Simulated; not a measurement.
**TiPd3: stress in a strained cell**

TiPd3 is deformed so: equal xx and yy strain of +1 %. What stress and forces result, by LAPW, PAW and all-electron datasets made for the crystal?

Computed with an electronic-structure code (DFT LDA, scalar-relativistic, unless a step's input says otherwise).

## 1. The system as given

Symmetry: Pm-3m, No. 221, cubic system. The conventional cell has a = 3.820 Å, b = 3.820 Å, c = 3.820 Å, α = 90.00°, β = 90.00°, γ = 90.00°. Around Ti (site symmetry m-3m) lie 12 Pd at 2.70 Å. Pd (site symmetry 4/mmm) is surrounded by 4 Ti at 2.70 Å and 8 Pd at 2.70 Å.

As a file:

```cif
data_structure
_symmetry_space_group_name_H-M 'Pm-3m'
_symmetry_Int_Tables_number 221
_cell_length_a 3.8200
_cell_length_b 3.8200
_cell_length_c 3.8200
_cell_angle_alpha 90.000
_cell_angle_beta 90.000
_cell_angle_gamma 90.000
_cell_volume 55.74
loop_
_atom_site_label
_atom_site_type_symbol
_atom_site_symmetry_multiplicity
_atom_site_Wyckoff_symbol
_atom_site_fract_x
_atom_site_fract_y
_atom_site_fract_z
_atom_site_occupancy
Ti1 Ti 1 a 0.00000 0.00000 0.00000 1
Pd1 Pd 3 c 0.00000 0.50000 0.50000 1
```

The file gives the conventional cell by its symmetry; the runs use the cell typed in the input.

Atoms are numbered in the order of the input: Ti1, Pd2, Pd3, Pd4.

## 2. After the deformation

Space group Pm-3m before, P4/mmm after.

## 3. All-electron LAPW

input.yaml reads:

```yaml
crystal:
  lattice:
    - [3.8582, 0.0, 0.0]
    - [0.0, 3.8582, 0.0]
    - [0.0, 0.0, 3.82]
  atoms:
    - { symbol: Ti, position: [0.0, 0.0, 0.0] }
    - { symbol: Pd, position: [0.0, 0.5, 0.5] }
    - { symbol: Pd, position: [0.5, 0.0, 0.5] }
    - { symbol: Pd, position: [0.5, 0.5, 0.0] }
kpoints:
  mp_grid: { grid: [11, 11, 11] }
  band_path:
    path:
      - [0.0, 0.0, 0.0]
      - [0.0, 0.5, 0.0]
      - [0.5, 0.5, 0.0]
      - [0.0, 0.0, 0.0]
      - [0.0, 0.0, 0.5]
      - [0.0, 0.5, 0.5]
      - [0.5, 0.5, 0.5]
      - [0.0, 0.0, 0.5]
      - [0.0, 0.5, 0.0]
    npoints: 5
scf:
  occupations: { method: fermi_dirac, width: 0.05 }
hamiltonian:
  xc: lda
  pseudopotentials: { kind: all_electron, lapw: { basis_error: 0.001 } }
output:
  forces: true
  stress: true
  eigenvalues: true
```

The run is started by

```console
$ dft run input.yaml --threads 1 --pin off --max-ram 4096MiB --backend cpu --events-out ev --progress --plain --runs-dir out
```

The log of the run:

```text
LAPW: plane waves up to 8.489 Å⁻¹, error target 1.0e-3 eV per atom; small_component_spin mean_spin; Ti in spheres of 1.357 Å, 12 of its electrons in bands, Dirac shells []; Pd in spheres of 1.357 Å, 28 of its electrons in bands, Dirac shells []
Engine: dft
Pseudopotentials: kind: all_electron
Pseudopotential: Ti, LAPW, valence charge 12, Koelling and Harmon's equation, gaussian nucleus
Pseudopotential: Pd, LAPW, valence charge 28, Koelling and Harmon's equation, gaussian nucleus
Functional definition: SPW92
  exchange = slater_x
  correlation = pw_c
Crystal: 4 atoms, lattice volume = 56.863 Å³
Basis set: ecut = 274.58072992326686 eV, 603 PW (Γ), exchange–correlation at level 2
Bands: 58, of which v1, the nominal top of the filled ones, is band 48 counted from 1 (47 counted from 0)
Symmetry: 16 space group operations
Space group: P4/mmm (ITA 123), of the structure as read, at distance tolerance 3.8e-5 Å
k-points: 126 of 1331
Non-local potential: Ti, projectors of the file, none
Non-local potential: Pd, projectors of the file, none
Initial density: superposition of atomic densities (chi_scale 0.1, normalization cell, long waves kept (reshape's long-wave potential 0.00 eV rms))
Initial wavefunctions: plane waves of lowest kinetic energy (no species holds an atomic orbital)
Functional: x = slater, c = lda
iter 1 solved again at ethr=5.27e-2 eV; its pass at ethr=1.00e-1 eV (dr2=5.06e1 eV) is discarded
SCF iter   1: F=—  HF=-434732.661370 eV  |F-HF|=—  |Δ(HF+E_count)|=         —  Δρ=1.97e-1  dr2=5.06e1  ethr=5.27e-2  ⟨swp⟩=2.0  Hψ=45071  notcnv=0
preconditioner: auto → Kerker (q_TF=auto, 2.977 Å⁻¹)  [metal: Δε(μ)=0.035 eV  Ē_g=7.267 eV  σ=0.050 eV  W_gap=0.17  n_scr=26 (ndim 8)  ℏωp=28.7 eV  f_vac=0.000  D(μ)=4.63/eV (n_scr^D=56)]
SCF iter   2: F=—  HF=-434761.411177 eV  |F-HF|=—  |Δ(HF+E_count)|=    2.87e1  Δρ=1.38e-1  dr2=2.31e1  ethr=5.27e-2  ⟨swp⟩=3.0  Hψ=21147  notcnv=0
SCF iter   3: F=—  HF=-434730.549869 eV  |F-HF|=—  |Δ(HF+E_count)|=    3.09e1  Δρ=8.59e-2  dr2=9.23e0  ethr=2.40e-2  ⟨swp⟩=2.7  Hψ=20814  notcnv=0
SCF iter   4: F=—  HF=-434723.325151 eV  |F-HF|=—  |Δ(HF+E_count)|=    7.22e0  Δρ=3.67e-2  dr2=1.62e0  ethr=9.62e-3  ⟨swp⟩=2.3  Hψ=20356  notcnv=0
SCF iter   5: F=—  HF=-434722.628654 eV  |F-HF|=—  |Δ(HF+E_count)|=         —  Δρ=1.67e-2  dr2=3.85e-1  ethr=1.69e-3  ⟨swp⟩=2.0  Hψ=22555  notcnv=0
the basis was enlarged: its passes take 530.9 KiB over the memory plan, 1 of 1 planned eigensolver slots
SCF iter   6: F=—  HF=-434722.560715 eV  |F-HF|=—  |Δ(HF+E_count)|=   6.79e-2  Δρ=6.58e-3  dr2=6.11e-2  ethr=4.01e-4  ⟨swp⟩=2.0  Hψ=21570  notcnv=0
SCF iter   7: F=—  HF=-434722.567942 eV  |F-HF|=—  |Δ(HF+E_count)|=   7.23e-3  Δρ=7.66e-3  dr2=8.25e-2  ethr=6.37e-5  ⟨swp⟩=2.0  Hψ=21506  notcnv=0
SCF iter   8: F=—  HF=-434722.560087 eV  |F-HF|=—  |Δ(HF+E_count)|=   7.85e-3  Δρ=5.95e-3  dr2=4.99e-2  ethr=6.37e-5  ⟨swp⟩=2.0  Hψ=19741  notcnv=0
iter 9 solved again at ethr=1.87e-6 eV; its pass at ethr=5.20e-5 eV (dr2=1.79e-3 eV) is discarded
SCF iter   9: F=—  HF=-434722.548850 eV  |F-HF|=—  |Δ(HF+E_count)|=   1.12e-2  Δρ=1.11e-3  dr2=1.79e-3  ethr=1.87e-6  ⟨swp⟩=2.0  Hψ=34699  notcnv=0
SCF iter  10: F=—  HF=-434722.549866 eV  |F-HF|=—  |Δ(HF+E_count)|=   1.02e-3  Δρ=1.90e-3  dr2=4.99e-3  ethr=1.87e-6  ⟨swp⟩=2.0  Hψ=21504  notcnv=0  recentre
SCF iter  11: F=—  HF=-434722.548723 eV  |F-HF|=—  |Δ(HF+E_count)|=   1.14e-3  Δρ=7.66e-4  dr2=8.27e-4  ethr=1.87e-6  ⟨swp⟩=2.0  Hψ=21484  notcnv=0
SCF iter  12: F=—  HF=-434722.548518 eV  |F-HF|=—  |Δ(HF+E_count)|=   2.05e-4  Δρ=6.82e-5  dr2=3.37e-6  ethr=8.61e-7  ⟨swp⟩=2.0  Hψ=21438  notcnv=0
SCF iter  13: F=—  HF=-434722.548518 eV  |F-HF|=—  |Δ(HF+E_count)|=   1.16e-8  Δρ=2.58e-5  dr2=5.57e-7  ethr=3.51e-9  ⟨swp⟩=2.0  Hψ=21504  notcnv=0
SCF iter  14: F=—  HF=-434722.548518 eV  |F-HF|=—  |Δ(HF+E_count)|=   4.66e-8  Δρ=1.69e-5  dr2=3.71e-7  ethr=5.80e-10  ⟨swp⟩=2.0  Hψ=21504  notcnv=0
SCF iter  15: F=—  HF=-434722.548518 eV  |F-HF|=—  |Δ(HF+E_count)|=   4.81e-8  Δρ=6.98e-6  dr2=5.56e-8  ethr=3.86e-10  ⟨swp⟩=2.0  Hψ=21504  notcnv=0
SCF iter  16: F=-434722.548518 eV  HF=-434722.548518 eV  |F-HF|=7.22e-9  |Δ(HF+E_count)|=   2.45e-8  Δρ=2.04e-6  dr2=3.27e-9  ethr=5.79e-11  ⟨swp⟩=2.0  Hψ=21504  notcnv=0
SCF 1 converged in 16 iterations: F = -434722.548518 eV  dr2 = 3.27e-9
NSCF: frozen V_eff on 41 k-points
SCF converged after 16 iterations
Free energy (F): -434722.548518 eV
Harris-Foulkes:  -434722.548518 eV  (|F-HF|=7.22e-9)
Internal energy: -434722.536432 eV  (E = F + TS)
E sigma→0 (E₀):  -434722.542475 eV
Entropy (-TS):   -0.012086 eV (-3.021 meV/atom)
Fermi energy:    21.856678 eV
--- Per-component energies (eV) ---
  E_band       = -9542.999840
  E_kinetic    = 452766.577511
  E_xc         = -12477.829157
  E_electrostatic = -875011.284786  (all electrons and nuclei)
  E_smearing   = -0.012086  (= −TS)
  E_closure    = 0.000000  (closes the sum)
  E_atoms      = -434697.021055  (free atoms, spherical and without spin; not in F)
  Σ components = -434722.548518   (vs F -434722.548518, Δ=0.00e0)
  Basis errors (estimates in eV, not in F): energy 1.8e-4 per atom: plane waves 1.5e-4 (7.5e-5 summed), levels above the bands 5.6e-76, relativity 4.9e-9, radial functions 3.4e-5, core shells 1.6e-7; eigenvalues (radial functions only) 9.0e-7; not estimated: angular momenta, meshes, grids; target (lapw.basis_error) 1.0e-3; muffin-tin radii Ti 1.357 Å, Pd 1.357 Å
--- Forces (eV/Å), atoms counted from 1 ---
  atom   1  Ti    -0.00000000    -0.00000000     0.00000000
  atom   2  Pd    -0.00000000     0.00000000     0.00000000
  atom   3  Pd    -0.00000000    -0.00000000    -0.00000000
  atom   4  Pd     0.00000000    -0.00000000    -0.00000000
  max |Σ_I F_I| component: 1.13e-29 eV/Å
--- Stress (GPa, compression-positive) ---
       -2.667010      -0.000000      -0.000000
       -0.000000      -2.667010      -0.000000
       -0.000000      -0.000000      -1.177630
  P = ⅓ Tr σ = -2.1705 GPa (-21.705 kbar)
--- Band table (eV; the first three rows and the last of 126) ---
  k-point 0: bands = ["-303.8316", "-303.8316", "-303.8267", "-303.8267", "-303.7976", "-303.7931", "-303.7752", "-303.7752", "-303.7744", "-303.7744", "-303.7421", "-303.7421", "-303.7403", "-303.7403", "-303.7070", "-63.1843", "-63.1279", "-63.1023", "-35.6756", "-29.1116", "-29.1113", "-29.1113", "-28.9728", "-28.9590", "-28.9590", "-28.7544", "-28.7544", "-28.7345", "-12.2115", "-12.2115", "-12.2080", "13.5984", "15.2960", "15.5293", "15.5326", "15.7969", "15.8060", "15.8060", "18.3381", "18.3381", "18.4258", "19.9168", "20.0185", "20.7413", "21.1918", "21.2697", "21.2697", "23.0132", "23.0313", "23.6693", "23.7131", "23.7131", "24.2238", "24.2238", "24.4300", "31.9200", "32.0748", "33.3078"]
  k-point 1: bands = ["-303.8316", "-303.8316", "-303.8267", "-303.8267", "-303.7976", "-303.7931", "-303.7752", "-303.7752", "-303.7744", "-303.7744", "-303.7421", "-303.7421", "-303.7403", "-303.7403", "-303.7070", "-63.1833", "-63.1279", "-63.1033", "-35.6757", "-29.1079", "-29.1079", "-29.1061", "-28.9731", "-28.9593", "-28.9593", "-28.7575", "-28.7575", "-28.7404", "-12.2120", "-12.2120", "-12.2107", "13.7047", "15.3593", "15.5768", "15.6114", "15.8356", "15.8657", "15.8657", "18.3692", "18.3692", "18.3693", "19.9296", "19.9486", "20.6725", "21.0046", "21.0046", "21.1920", "22.8977", "22.9624", "23.2560", "23.2560", "23.6641", "24.0570", "24.9156", "24.9156", "31.8729", "32.3325", "33.5715"]
  k-point 2: bands = ["-303.8316", "-303.8316", "-303.8267", "-303.8267", "-303.7976", "-303.7931", "-303.7752", "-303.7752", "-303.7744", "-303.7744", "-303.7421", "-303.7421", "-303.7403", "-303.7403", "-303.7070", "-63.1806", "-63.1279", "-63.1060", "-35.6760", "-29.0983", "-29.0983", "-29.0905", "-28.9741", "-28.9606", "-28.9606", "-28.7659", "-28.7659", "-28.7569", "-12.2181", "-12.2132", "-12.2132", "14.0154", "15.5395", "15.7086", "15.8389", "15.9482", "16.0433", "16.0433", "18.2088", "18.4525", "18.4525", "19.7497", "19.9621", "20.3818", "20.3818", "20.4702", "21.1926", "22.3402", "22.7588", "22.7588", "22.8265", "23.3836", "23.6505", "25.9808", "25.9808", "31.7336", "32.5653", "33.3940"]
  k-point 125: bands = ["-303.8316", "-303.8316", "-303.8267", "-303.8267", "-303.7976", "-303.7931", "-303.7752", "-303.7752", "-303.7744", "-303.7744", "-303.7421", "-303.7421", "-303.7403", "-303.7403", "-303.7070", "-63.1489", "-63.1480", "-63.1168", "-35.6733", "-29.1368", "-29.1261", "-29.1252", "-29.1139", "-28.8733", "-28.8470", "-28.8465", "-28.7287", "-28.6992", "-12.2254", "-12.2247", "-12.2236", "15.5186", "15.6438", "15.6896", "15.6908", "17.6693", "17.7104", "17.7672", "18.3695", "18.4531", "18.5002", "18.7387", "18.8444", "20.5188", "20.5402", "20.8545", "21.3671", "21.6696", "21.9969", "22.0088", "22.8115", "22.8255", "23.2725", "23.3760", "23.4033", "28.8683", "28.8775", "29.1177"]
```

Run time: 3.5 min. Hardware: 1 thread of Intel Xeon Platinum 8175M at 2.50GHz (Skylake/Cascade Lake), shared host; peak memory 1.2 GiB.

Result: pressure -2.17 GPa; no gap.

## 4. Frozen-core PAW

input.yaml reads:

```yaml
crystal:
  lattice:
    - [3.8582, 0.0, 0.0]
    - [0.0, 3.8582, 0.0]
    - [0.0, 0.0, 3.82]
  atoms:
    - { symbol: Ti, position: [0.0, 0.0, 0.0] }
    - { symbol: Pd, position: [0.0, 0.5, 0.5] }
    - { symbol: Pd, position: [0.5, 0.0, 0.5] }
    - { symbol: Pd, position: [0.5, 0.5, 0.0] }
kpoints:
  mp_grid: { grid: [11, 11, 11] }
scf:
  occupations: { method: fermi_dirac, width: 0.05 }
hamiltonian:
  xc: lda
  pseudopotentials: { kind: paw }
output:
  forces: true
  stress: true
  eigenvalues: true
  efg: { contact_densities: true }
  write_density: true
  write_potential: true
  elf: true
  volumetric_format: npy
```

The run is started by

```console
$ dft run input.yaml --threads 1 --pin off --max-ram 4096MiB --backend cpu --events-out ev --progress --plain --runs-dir out
```

The log of the run:

```text
Pd: output.efg is read without spin–orbit coupling, which moves field gradients at and beside such atoms by some per cent and up to a factor of two; PAW files take it under magnetization.noncollinear and magnetization.spin_orbit
[... 1 set-up line as earlier in the session ...]
Pseudopotentials: kind: paw
Pseudopotential: Ti, paw, valence charge 12, recommended cutoff 420 eV (normal)
Pseudopotential: Pd, paw, valence charge 18, recommended cutoff 420 eV (normal)
[... 3 set-up lines as earlier in the session ...]
Crystal: 4 atoms, lattice volume = 56.863 Å³
Basis set: ecut = 420 eV, 1125 PW (Γ)
Bands: 40, of which v1, the nominal top of the filled ones, is band 33 counted from 1 (32 counted from 0)
[... 2 set-up lines as earlier in the session ...]
k-points: 126 of 1331
Non-local potential: Ti, projectors of the file, l = 0: 3, l = 1: 2, l = 2: 3, l = 3: 1
Non-local potential: Pd, projectors of the file, l = 0: 2, l = 1: 2, l = 2: 2, l = 3: 1
PAW form: soft (Blöchl's): semilocal exchange-correlation on the pseudo side does not see the compensation charge
PAW frozen core: Ti, regenerated for the run's functional, and the local potential with it (the file was generated under x = pbe(κ = 0.804, μ = 0.2195149727645171), c = pbe(β = 0.06672455060314922))
PAW frozen core: Pd, regenerated for the run's functional, and the local potential with it (the file was generated under x = pbe(κ = 0.804, μ = 0.2195149727645171), c = pbe(β = 0.06672455060314922))
PAW one-centre angular grid: Ti, 590 points (default); XC on 64 Gauss nodes
PAW one-centre angular grid: Pd, 590 points (default); XC on 64 Gauss nodes
Initial density: superposition of atomic densities (neutral atoms: chi_scale 0, normalization atom), corrected by the library's trained network
Initial wavefunctions: pseudopotential atomic-orbital guess
[... 1 set-up line as earlier in the session ...]
SCF iter   1: F=—  HF=-22986.885655 eV  |F-HF|=—  |Δ(HF+E_count)|=         —  Δρ=1.47e-2  dr2=1.31e-1  ethr=1.77e-3  ⟨swp⟩=5.8  Hψ=18071  notcnv=0
preconditioner: auto → Kerker (q_TF=auto, 2.797 Å⁻¹)  [metal: Δε(μ)=0.002 eV  Ē_g=5.604 eV  σ=0.050 eV  W_gap=0.01  n_scr=18 (ndim 8)  ℏωp=28.7 eV  f_vac=0.000  D(μ)=1.27/eV (n_scr^D=6)]
SCF iter   2: F=—  HF=-22986.865938 eV  |F-HF|=—  |Δ(HF+E_count)|=   1.97e-2  Δρ=5.86e-3  dr2=2.11e-2  ethr=1.99e-4  ⟨swp⟩=2.0  Hψ=6727  notcnv=0  defer=1
SCF iter   3: F=—  HF=-22986.862178 eV  |F-HF|=—  |Δ(HF+E_count)|=   3.76e-3  Δρ=1.26e-3  dr2=1.15e-3  ethr=3.20e-5  ⟨swp⟩=1.7  Hψ=5392  notcnv=0  defer=1
SCF iter   4: F=—  HF=-22986.862009 eV  |F-HF|=—  |Δ(HF+E_count)|=   1.69e-4  Δρ=2.46e-4  dr2=4.26e-5  ethr=1.74e-6  ⟨swp⟩=1.2  Hψ=5086  notcnv=0  defer=1
SCF iter   5: F=—  HF=-22986.861998 eV  |F-HF|=—  |Δ(HF+E_count)|=   1.01e-5  Δρ=4.76e-5  dr2=1.20e-6  ethr=6.45e-8  ⟨swp⟩=2.2  Hψ=6958  notcnv=0  defer=1
SCF iter   6: F=-22986.861998 eV  HF=-22986.861998 eV  |F-HF|=1.96e-8  |Δ(HF+E_count)|=   7.12e-8  Δρ=5.82e-6  dr2=2.76e-8  ethr=1.52e-10  ⟨swp⟩=8.8  Hψ=31073  notcnv=0
SCF 1 converged in 6 iterations: F = -22986.861998 eV  dr2 = 2.76e-8
SCF converged after 6 iterations
Free energy (F): -22986.861998 eV
Harris-Foulkes:  -22986.861998 eV  (|F-HF|=1.96e-8)
Internal energy: -22986.849884 eV  (E = F + TS)
E sigma→0 (E₀):  -22986.855941 eV
Entropy (-TS):   -0.012114 eV (-3.029 meV/atom)
Fermi energy:    20.411649 eV
--- Per-component energies (eV) ---
  E_band       = -525.433215
  E_kinetic    = 1817.353583
  E_local      = -6008.448177  (includes V_loc(G=0)·N_el)
  E_nonlocal   = 675.227633
  E_hartree    = 2458.225142
  E_xc         = -604.155352
  E_vxc        = -761.439817  (∫ρ·V_xc dr)
  E_paw        = -11865.177728  (= ΣΔE_a)
  E_vpaw       = -1164.573782  (= ΣTr[D̂ρ^β])
  E_aug_tail   = 0.000711  (compensation charges beyond the density's cutoff)
  E_ewald      = -9462.243847
  E_core_change = 2.368152  (= ΣΔE_core)
  E_smearing   = -0.012114  (= −TS)
  E_closure    = -0.000000  (closes the sum)
  Σ components = -22986.861998   (vs F -22986.861998, Δ=0.00e0)
--- Forces (eV/Å), atoms counted from 1 ---
  atom   1  Ti     0.00000000     0.00000000     0.00000000
  atom   2  Pd     0.00000000     0.00000000     0.00000000
  atom   3  Pd     0.00000000    -0.00000000    -0.00000000
  atom   4  Pd    -0.00000000    -0.00000000    -0.00000000
  max |Σ_I F_I| component: 1.25e-28 eV/Å
--- Stress (GPa, compression-positive) ---
       -2.670524      -0.000000      -0.000000
       -0.000000      -2.670524      -0.000000
       -0.000000      -0.000000      -1.183756
  P = ⅓ Tr σ = -2.1749 GPa (-21.749 kbar)
--- PAW observables at the nuclei: V_zz in 10²¹ V/m², potentials from the cell's mean, atoms counted from 1 ---
  atom   1  Ti V_zz =    -0.058615   η = 0.0000   by run symmetry: allowed
            electrostatic potential = -2537.970750 V   contact ρ = 56426.194119 e/Å³
  atom   2  Pd V_zz =    -7.997854   η = 0.0661   by run symmetry: allowed
            electrostatic potential = -7255.269779 V   contact ρ = 862118.415382 e/Å³
  atom   3  Pd V_zz =    -7.997854   η = 0.0661   by run symmetry: allowed
            electrostatic potential = -7255.269779 V   contact ρ = 862118.415382 e/Å³
  atom   4  Pd V_zz =    -7.958477   η = 0.0000   by run symmetry: allowed
            electrostatic potential = -7255.303243 V   contact ρ = 862117.979233 e/Å³
--- Band table (eV; the first three rows and the last of 126) ---
  k-point 0: bands = ["-64.6607", "-64.6043", "-64.5787", "-37.1305", "-30.5744", "-30.5739", "-30.5739", "-30.4381", "-30.4243", "-30.4243", "-30.2143", "-30.2143", "-30.1940", "-13.6624", "-13.6624", "-13.6588", "12.1585", "13.8635", "14.0919", "14.0953", "14.3613", "14.3704", "14.3704", "16.8947", "16.8947", "16.9823", "18.4741", "18.5758", "19.2930", "19.7470", "19.8250", "19.8250", "21.5667", "21.5848", "22.2220", "22.2658", "22.2658", "22.7816", "22.7816", "22.9878"]
  k-point 1: bands = ["-64.6597", "-64.6043", "-64.5797", "-37.1306", "-30.5705", "-30.5705", "-30.5690", "-30.4385", "-30.4247", "-30.4247", "-30.2173", "-30.2173", "-30.1997", "-13.6629", "-13.6629", "-13.6616", "12.2649", "13.9267", "14.1393", "14.1739", "14.3999", "14.4299", "14.4299", "16.9258", "16.9258", "16.9259", "18.4870", "18.5060", "19.2244", "19.5604", "19.5604", "19.7473", "21.4516", "21.5159", "21.8100", "21.8100", "22.2168", "22.6142", "23.4721", "23.4721"]
  k-point 2: bands = ["-64.6569", "-64.6043", "-64.5824", "-37.1309", "-30.5611", "-30.5611", "-30.5537", "-30.4394", "-30.4259", "-30.4259", "-30.2256", "-30.2256", "-30.2160", "-13.6689", "-13.6641", "-13.6641", "12.5757", "14.1063", "14.2708", "14.4008", "14.5123", "14.6070", "14.6070", "16.7658", "17.0090", "17.0090", "18.3075", "18.5197", "18.9383", "18.9383", "19.0224", "19.7479", "20.8958", "21.3129", "21.3129", "21.3801", "21.9389", "22.2032", "24.5373", "24.5373"]
  k-point 125: bands = ["-64.6253", "-64.6244", "-64.5931", "-37.1281", "-30.6018", "-30.5906", "-30.5900", "-30.5704", "-30.3392", "-30.3127", "-30.3122", "-30.1862", "-30.1567", "-13.6762", "-13.6756", "-13.6744", "14.0801", "14.2088", "14.2545", "14.2558", "16.2278", "16.2687", "16.3254", "16.9300", "17.0133", "17.0604", "17.2933", "17.3988", "19.0736", "19.0950", "19.4085", "19.9262", "20.2257", "20.5521", "20.5640", "21.3659", "21.3799", "21.8283", "21.9292", "21.9564"]
```

It took 17 s on 1 thread of Intel Xeon Platinum 8175M at 2.50GHz (Skylake/Cascade Lake), shared host; peak memory 0.55 GiB.

Result: pressure -2.17 GPa; no gap; Vzz Ti1 -0.06 (η = 0.00), Pd2 -8.00 (η = 0.07), Pd4 -7.96 (η = 0.00) (10²¹ V/m²).

Density in a lattice plane of the grid's cell (edges 3.86 and 3.82 Å, at 0.000 of the third edge), which holds Ti and Pd.

Ten even steps from '0' (0.15 e/Å³) to '9' (13.96 e/Å³):
```
665310000000000000001356
543210000000000000001234
221100000000000000000112
000000000000000000000000
000000000000000000000000
000000000011111000000000
000000000134443100000000
000000001357775310000000
000000013579997531000000
000000013689998631000000
000000013579997531000000
000000001357775310000000
000000000134443100000000
000000000011111000000000
000000000000000000000000
000000000000000000000000
221100000000000000000112
543210000000000000001234
665310000000000000001356
765320000000000000002356
```
Columns run along the first of these edges and rows up along the second, over one cell in 24 and 20 even steps from the bottom left corner. Atoms in the plane (fractional): Ti at (0.00, 0.00), Pd at (0.50, 0.50).

ELF in the same plane.

Ten even steps from '0' (0.00) to '9' (0.63):
```
137985112333333321158973
789973112333333321137998
999742123433333432124799
665322234433333443222356
211123444444544444432111
111234445567776554443211
222344456788888765444322
333443467887778876434433
333333468875457886433333
344333578764346787533344
333333468875457886433333
333443467887778876434433
222344456788888765444322
111234445567776554443211
211123444444544444432111
665322234433333443222356
999742123433333432124799
789973112333333321137998
137985112333333321158973
005885111233333211158850
```
Columns run along the first of these edges and rows up along the second, over one cell in 24 and 20 even steps from the bottom left corner. Atoms in the plane (fractional): Ti at (0.00, 0.00), Pd at (0.50, 0.50).

Both are smooth fields of the valence electrons: close to the nuclei they are not physical.

[end of part 1 of 2]
